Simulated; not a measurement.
**W(100) (Fm-3m bulk, slab 6 Å thick) with one W vacancy in a 2 × 2 cell: relaxation and tunnelling images**

Aim: relax W(100) (Fm-3m bulk, slab 6 Å thick) with one W vacancy in a 2 × 2 cell, then simulate its STM images at several biases.

Method: DFT PBE, scalar-relativistic, plane waves, PAW.

## (1) The system as given

It takes space group P4mm (No. 99, tetragonal). The conventional cell has a = 5.742 Å, b = 5.742 Å, c = 26.090 Å, α = 90.00°, β = 90.00°, γ = 90.00°. Around W (site symmetry m) lie 8 W at 2.87 Å. Around W (site symmetry 4mm) lie 12 W at 2.87 Å. Around W (site symmetry 2mm) lie 12 W at 2.87 Å. W (site symmetry m) has 11 W at 2.87 Å as nearest neighbours. Around W (site symmetry 2mm) lie 6 W at 2.87 Å. W (site symmetry 4mm) is surrounded by 8 W at 2.87 Å.

Structure file:

```cif
data_structure
_symmetry_space_group_name_H-M 'P4mm'
_symmetry_Int_Tables_number 99
_cell_length_a 5.7417
_cell_length_b 5.7417
_cell_length_c 26.0900
_cell_angle_alpha 90.000
_cell_angle_beta 90.000
_cell_angle_gamma 90.000
_cell_volume 860.11
loop_
_atom_site_label
_atom_site_type_symbol
_atom_site_symmetry_multiplicity
_atom_site_Wyckoff_symbol
_atom_site_fract_x
_atom_site_fract_y
_atom_site_fract_z
_atom_site_occupancy
W1 W 4 d 0.25000 0.25000 0.38329 1
W2 W 1 a 0.00000 0.00000 0.46110 1
W3 W 2 c 0.00000 0.50000 0.46110 1
W4 W 1 b 0.50000 0.50000 0.46110 1
W5 W 4 d 0.25000 0.25000 0.53890 1
W6 W 2 c 0.00000 0.50000 0.61671 1
W7 W 1 b 0.50000 0.50000 0.61671 1
```

Slab cut from the bulk at the bulk's listed lattice constants, lower half held.

## (2) Relaxing the atoms

The input, input.yaml:

```yaml
crystal:
  lattice:
    - [5.74170706, 0.0, 0.0]
    - [0.0, 5.74170706, 0.0]
    - [0.0, 0.0, 26.09000018]
  atoms:
    - { symbol: W, position: [0.25, 0.25, 0.3832886137] }
    - { symbol: W, position: [0.25, 0.75, 0.3832886137] }
    - { symbol: W, position: [0.75, 0.25, 0.3832886137] }
    - { symbol: W, position: [0.75, 0.75, 0.3832886137] }
    - { symbol: W, position: [0.0, 0.0, 0.4610962015] }
    - { symbol: W, position: [0.0, 0.5, 0.4610962015] }
    - { symbol: W, position: [0.5, 0.0, 0.4610962015] }
    - { symbol: W, position: [0.5, 0.5, 0.4610962015] }
    - { symbol: W, position: [0.25, 0.25, 0.5389037985] }
    - { symbol: W, position: [0.25, 0.75, 0.5389037985] }
    - { symbol: W, position: [0.75, 0.25, 0.5389037985] }
    - { symbol: W, position: [0.75, 0.75, 0.5389037985] }
    - { symbol: W, position: [0.0, 0.5, 0.6167113863] }
    - { symbol: W, position: [0.5, 0.0, 0.6167113863] }
    - { symbol: W, position: [0.5, 0.5, 0.6167113863] }
basis:
  ecutwfc: 420.0
  fft_grid_basis: typed
kpoints:
  mp_grid: { grid: [5, 5, 1] }
hamiltonian:
  xc: pbe
  pseudopotentials: { kind: paw }
scf:
  occupations: { method: gaussian, width: 0.1 }
output:
  forces: true
  eigenvalues: true
efield:
  axis: 3
  dipole_correction: true
  ramp_width: 0.04
relax:
  adjacent_minimum: "off"
  f_tol: 0.04
  max_steps: 40
  constraints: [{ sites: [0, 1, 2, 3, 4, 5, 6, 7] }]
```

On the command line:

```console
$ dft run input.yaml --threads 4 --pin off --max-ram 8847MiB --backend cpu --events-out ev --progress --plain --runs-dir out
```

Standard output:

```text
Warning: RAYON_NUM_THREADS=4 ignored (pool sized by the plan → 4); use --threads N
Engine: dft, aarch64-unknown-linux-gnu
Pseudopotentials: kind: paw
Pseudopotential: W, paw, valence charge 14, recommended cutoff 420 eV (normal), W.paw
Functional definition: PBE
  parameter kappa = 0.804
  parameter beta = 0.06672455060314922
  exchange = pbe_x(kappa = kappa, mu = beta*pi^2/3)
  correlation = pbe_c(beta = beta)
Crystal: 15 atoms, lattice volume = 860.114 Å³
Basis set: ecut = 420 eV, 16931 PW (Γ), exchange–correlation on 80×80×360 points (8 copies of the dense FFT grid, shifted against one another)
Bands: 126, of which v1, the nominal top of the filled ones, is band 105 counted from 1 (104 counted from 0)
Symmetry: 8 space group operations
Space group: P4mm (ITA 99), of the structure as read, at distance tolerance 9.5e-5 Å
k-points: 6 of 25
Non-local potential: W, projectors of the file, l = 0: 3, l = 1: 2, l = 2: 2, l = 3: 1
PAW form: soft (Blöchl's): semilocal exchange-correlation on the pseudo side does not see the compensation charge
PAW one-centre angular grid: W, 590 points (default); XC on 64 Gauss nodes
Initial density: superposition of atomic densities (neutral atoms: chi_scale 0, normalization atom), corrected by the library's trained network
Initial wavefunctions: pseudopotential atomic-orbital guess
Functional: x = pbe(κ = 0.804, μ = 0.2195149727645171), c = pbe(β = 0.06672455060314922)
SCF iter   1: F=—  HF=-155750.690142 eV  |F-HF|=—  |Δ(HF+E_count)|=         —  Δρ=1.47e-2  dr2=2.55e1  ethr=1.77e-3  p=0.055 e·Å  D=1.16e-2 V/Å  ΔV_dip=-0.30 eV  dr2_dipole=2.77e0  V_vac-E_F(+/−)=4.42/4.72 eV  ⟨swp⟩=11.2  Hψ=3761  notcnv=0
efield: sawtooth ramp at fractional position 0.9800 (placed from the atoms, in the widest stretch of the axis that holds none; the zero of the levels goes with the place), width 0.0400; the density the first Hamiltonian is built on has a dipole p = 0.055 e·Å; the dipole correction subtracts the counter field D = 1.16e-2 V/Å, which shifts the + side's vacuum level by -0.30 eV against the − side's; the planar-averaged density in the ramp window peaks in size at 2.5e-6 e/Å³
preconditioner: auto → LDOS  [metal: Δε(μ)=0.039 eV  Ē_g=3.651 eV  σ=0.100 eV  W_gap=0.21  n_scr=128 (ndim 8)  ℏωp=12.0 eV  f_vac=0.612  D(μ)=26.47/eV (n_scr^D=174)  β→1.0]
SCF iter   2: F=—  HF=-155750.026590 eV  |F-HF|=—  |Δ(HF+E_count)|=   6.64e-1  Δρ=4.46e-3  dr2=5.33e-1  ethr=1.77e-3  p=0.081 e·Å  D=1.70e-2 V/Å  ΔV_dip=-0.44 eV  dr2_dipole=1.13e-1  V_vac-E_F(+/−)=4.23/4.67 eV  ⟨swp⟩=2.5  Hψ=956  notcnv=0  defer=52
SCF iter   3: F=—  HF=-155750.016417 eV  |F-HF|=—  |Δ(HF+E_count)|=   1.02e-2  Δρ=1.43e-3  dr2=1.08e-1  ethr=2.54e-4  p=0.078 e·Å  D=1.65e-2 V/Å  ΔV_dip=-0.43 eV  dr2_dipole=1.53e-4  V_vac-E_F(+/−)=4.25/4.68 eV  ⟨swp⟩=2.0  Hψ=919  notcnv=0  defer=57
SCF iter   4: F=—  HF=-155750.014964 eV  |F-HF|=—  |Δ(HF+E_count)|=   1.45e-3  Δρ=4.83e-4  dr2=9.60e-3  ethr=5.16e-5  p=0.078 e·Å  D=1.64e-2 V/Å  ΔV_dip=-0.43 eV  dr2_dipole=1.55e-4  V_vac-E_F(+/−)=4.24/4.66 eV  ⟨swp⟩=1.8  Hψ=803  notcnv=0  defer=57
SCF iter   5: F=—  HF=-155750.013940 eV  |F-HF|=—  |Δ(HF+E_count)|=   1.02e-3  Δρ=1.62e-4  dr2=8.68e-4  ethr=4.57e-6  p=0.079 e·Å  D=1.66e-2 V/Å  ΔV_dip=-0.43 eV  dr2_dipole=2.25e-4  V_vac-E_F(+/−)=4.23/4.66 eV  ⟨swp⟩=2.2  Hψ=1115  notcnv=0  defer=55
SCF iter   6: F=—  HF=-155750.013924 eV  |F-HF|=—  |Δ(HF+E_count)|=   1.52e-5  Δρ=3.93e-5  dr2=6.87e-5  ethr=4.13e-7  p=0.079 e·Å  D=1.66e-2 V/Å  ΔV_dip=-0.43 eV  dr2_dipole=1.89e-5  V_vac-E_F(+/−)=4.23/4.66 eV  ⟨swp⟩=2.0  Hψ=955  notcnv=0  defer=55
SCF iter   7: F=-155750.013932 eV  HF=-155750.013932 eV  |F-HF|=4.53e-7  |Δ(HF+E_count)|=   7.36e-6  Δρ=1.33e-5  dr2=3.02e-6  ethr=1.90e-8  p=0.079 e·Å  D=1.66e-2 V/Å  ΔV_dip=-0.43 eV  dr2_dipole=2.70e-8  V_vac-E_F(+/−)=4.23/4.66 eV  ⟨swp⟩=42.3  Hψ=3928  notcnv=0
SCF 1 converged in 7 iterations: F = -155750.013932 eV  dr2 = 3.02e-6
relax step   1: F+E_penalty+E_count = -155750.01393225 eV  Δ(F+E_penalty+E_count) = +0.000e0 eV  max|allowed force component| = 2.877e0 eV/Å  Δτ_max = 0.0000 Å  (7 SCF iters, dr2 threshold 4.00e-5 eV, accepted)
[... 13 lines left out ...]
relax step   2: F+E_penalty+E_count = -155751.13719454 eV  Δ(F+E_penalty+E_count) = -1.123e0 eV  max|allowed force component| = 1.255e0 eV/Å  Δτ_max = 0.1949 Å  (7 SCF iters, dr2 threshold 1.00e-4 eV, accepted)
[... 10 lines left out ...]
relax step   3: F+E_penalty+E_count = -155751.47560439 eV  Δ(F+E_penalty+E_count) = -3.384e-1 eV  max|allowed force component| = 3.358e-1 eV/Å  Δτ_max = 0.1949 Å  (7 SCF iters, dr2 threshold 9.84e-5 eV, accepted)
[... 11 lines left out ...]
relax step   4: F+E_penalty+E_count = -155751.54174307 eV  Δ(F+E_penalty+E_count) = -6.614e-2 eV  max|allowed force component| = 7.555e-2 eV/Å  Δτ_max = 0.1136 Å  (8 SCF iters, dr2 threshold 8.08e-6 eV, accepted)
[... 10 lines left out ...]
relax step   5: F+E_penalty+E_count = -155751.54246196 eV  Δ(F+E_penalty+E_count) = -7.189e-4 eV  max|allowed force component| = 2.346e-2 eV/Å  Δτ_max = 0.0055 Å  (7 SCF iters, accepted)
SCF converged after 7 iterations
Free energy (F): -155751.542462 eV
Harris-Foulkes:  -155751.542462 eV  (|F-HF|=1.23e-8)
Internal energy: -155751.460611 eV  (E = F + TS)
E sigma→0 (E₀):  -155751.501536 eV
Entropy (-TS):   -0.081851 eV (-5.457 meV/atom)
Fermi energy:    3.088699 eV
Dipole field:    D = 0.022852 V/Å  (p = 0.108620 e·Å, saw-weighted, corrected)
Work function:   Φ+ = 4.1102 eV   Φ− = 4.7064 eV
Levels:          The Fermi level and band energies are counted from a zero that moves with the ramp; work functions are not
--- Per-component energies (eV) ---
  E_band       = -5204.195098
  E_kinetic    = 6710.630067
  E_local      = -282686.790926  (includes V_loc(G=0)·N_el)
  E_nonlocal   = 28.370309
  E_hartree    = 138081.897225
  E_xc         = -3977.065463
  E_vxc        = -3546.213541  (∫ρ·V_xc dr)
  E_paw        = -128439.016465  (= ΣΔE_a)
  E_vpaw       = -1875.388731  (= ΣTr[D̂ρ^β])
  E_aug_tail   = -0.000868  (compensation charges beyond the density's cutoff)
  E_efield     = 0.001241  (sawtooth field / dipole correction)
  E_vefield    = 1.440262  (∫n·V_field dr)
  E_ewald      = 114530.514270
  E_smearing   = -0.081851  (= −TS)
  E_closure    = -0.000000  (closes the sum)
  Σ components = -155751.542462   (vs F -155751.542462, Δ=0.00e0)
--- Forces (eV/Å), atoms counted from 1 ---
  atom   1  W     -0.15396901    -0.15396901     0.44687963
  atom   2  W     -0.15396901     0.15396901     0.44687963
  atom   3  W      0.15396901    -0.15396901     0.44687963
  atom   4  W      0.15396901     0.15396901     0.44687963
  atom   5  W      0.00000000     0.00000000    -0.83814704
  atom   6  W      0.00000000     0.00000000    -0.52340284
  atom   7  W      0.00000000     0.00000000    -0.52340284
  atom   8  W     -0.00000000     0.00000000     0.10088461
  atom   9  W     -0.02346324    -0.02346324    -0.00349406
  atom  10  W     -0.02346324     0.02346324    -0.00349406
  atom  11  W      0.02346324    -0.02346324    -0.00349406
  atom  12  W      0.02346324     0.02346324    -0.00349406
  atom  13  W      0.00000000     0.00000000    -0.00170488
  atom  14  W     -0.00000000     0.00000000    -0.00170488
  atom  15  W      0.00000000     0.00000000     0.01395986
  max |Σ_I F_I| component: 2.42e-5 eV/Å
--- Band table (eV; the first three rows and the last of 6) ---
  k-point 0: bands = ["-70.8080", "-70.7709", "-70.7709", "-70.7393", "-70.6369", "-70.6299", "-70.5794", "-70.5290", "-70.5172", "-70.4700", "-70.3899", "-70.3279", "-70.3279", "-70.3201", "-70.2940", "-35.5449", "-35.4065", "-35.4065", "-35.3677", "-35.3677", "-35.3650", "-35.3481", "-35.3201", "-35.2351", "-35.2323", "-35.2323", "-35.1598", "-35.1598", "-35.1095", "-35.0181", "-34.9455", "-34.9455", "-34.8925", "-34.8925", "-34.8481", "-34.8376", "-34.8049", "-34.7373", "-34.7373", "-34.6901", "-34.6367", "-34.6307", "-34.6190", "-34.6190", "-34.5589", "-34.5345", "-34.5345", "-34.4845", "-34.4721", "-34.4721", "-34.4345", "-34.4345", "-34.3372", "-34.3367", "-34.3098", "-34.2782", "-34.2550", "-34.2550", "-34.1775", "-34.1775", "-5.2606", "-3.4400", "-2.2991", "-2.1795", "-2.1795", "-2.1639", "-2.1628", "-1.9532", "-1.8953", "-1.5125", "-1.4694", "-0.9943", "-0.9943", "-0.7849", "-0.7849", "-0.6278", "-0.6100", "-0.0820", "-0.0424", "0.1625", "0.6039", "0.6039", "1.2058", "1.2827", "1.3204", "1.3204", "1.6504", "1.6715", "1.7469", "1.7469", "1.7502", "1.8909", "2.2064", "2.2064", "2.2927", "2.5936", "2.5936", "2.6440", "2.6440", "2.6585", "2.7171", "2.7661", "3.2578", "3.3049", "3.3139", "3.3139", "3.5610", "3.5610", "3.5733", "3.7135", "3.9487", "3.9487", "4.3803", "4.4225", "4.5751", "4.7602", "4.7602", "4.8624", "5.0782", "5.6017", "5.6496", "5.6496", "5.7864", "5.7864", "5.8544", "5.8705"]
[... 3 lines left out ...]
--- Relaxed structure (5 steps of the walk, 5 accepted, 0 SCFs on fresh bases) ---
  F+E_penalty+E_count = -155751.54246196 eV   max|allowed force component| = 2.346e-2 eV/Å
  atoms:
    - { symbol: W, position: [0.25, 0.25, 0.38328861369999995] }
    - { symbol: W, position: [0.25, 0.7500000000000001, 0.38328861369999995] }
    - { symbol: W, position: [0.7500000000000001, 0.25, 0.38328861369999995] }
    - { symbol: W, position: [0.7500000000000001, 0.7500000000000001, 0.38328861369999995] }
    - { symbol: W, position: [0.0, 0.0, 0.46109620149999997] }
    - { symbol: W, position: [0.0, 0.5, 0.46109620149999997] }
    - { symbol: W, position: [0.5, 0.0, 0.46109620149999997] }
    - { symbol: W, position: [0.5, 0.5, 0.46109620149999997] }
    - { symbol: W, position: [0.24658501262393145, 0.24658501262393145, 0.5363653753544627] }
    - { symbol: W, position: [0.24658501262393145, 0.7534149873760686, 0.5363653753544627] }
    - { symbol: W, position: [0.7534149873760686, 0.24658501262393145, 0.5363653753544627] }
    - { symbol: W, position: [0.7534149873760686, 0.7534149873760686, 0.5363653753544627] }
    - { symbol: W, position: [-4.192851368638171e-35, 0.5, 0.5986685681380621] }
    - { symbol: W, position: [0.5, 0.0, 0.5986685681380621] }
    - { symbol: W, position: [0.5, 0.5, 0.6074061465557056] }
```

Run time: 1.9 min. Hardware: 4 threads of Arm Neoverse V1, shared host; peak memory 2.3 GiB.

Relaxation path:

```csv
step,energy from step 1 (eV/cell),largest force component (eV/Å)
1,0.0000,2.8773
2,-1.1233,1.2549
3,-1.4617,0.3358
4,-1.5278,0.0756
5,-1.5285,0.0235
```

Step 1 is the start.

A dipole layer in the vacuum cancels the field that periodic copies would set up if the slab's two faces differ.

Atoms 1, 2, 3, 4, 5, 6, 7, 8, counted from 1, stay fixed.

This gives work function 4.11 eV (top face), 4.71 eV (bottom face); dipole along +c 0.109 e·Å per cell.

(Part 1 of 2 ends here.)
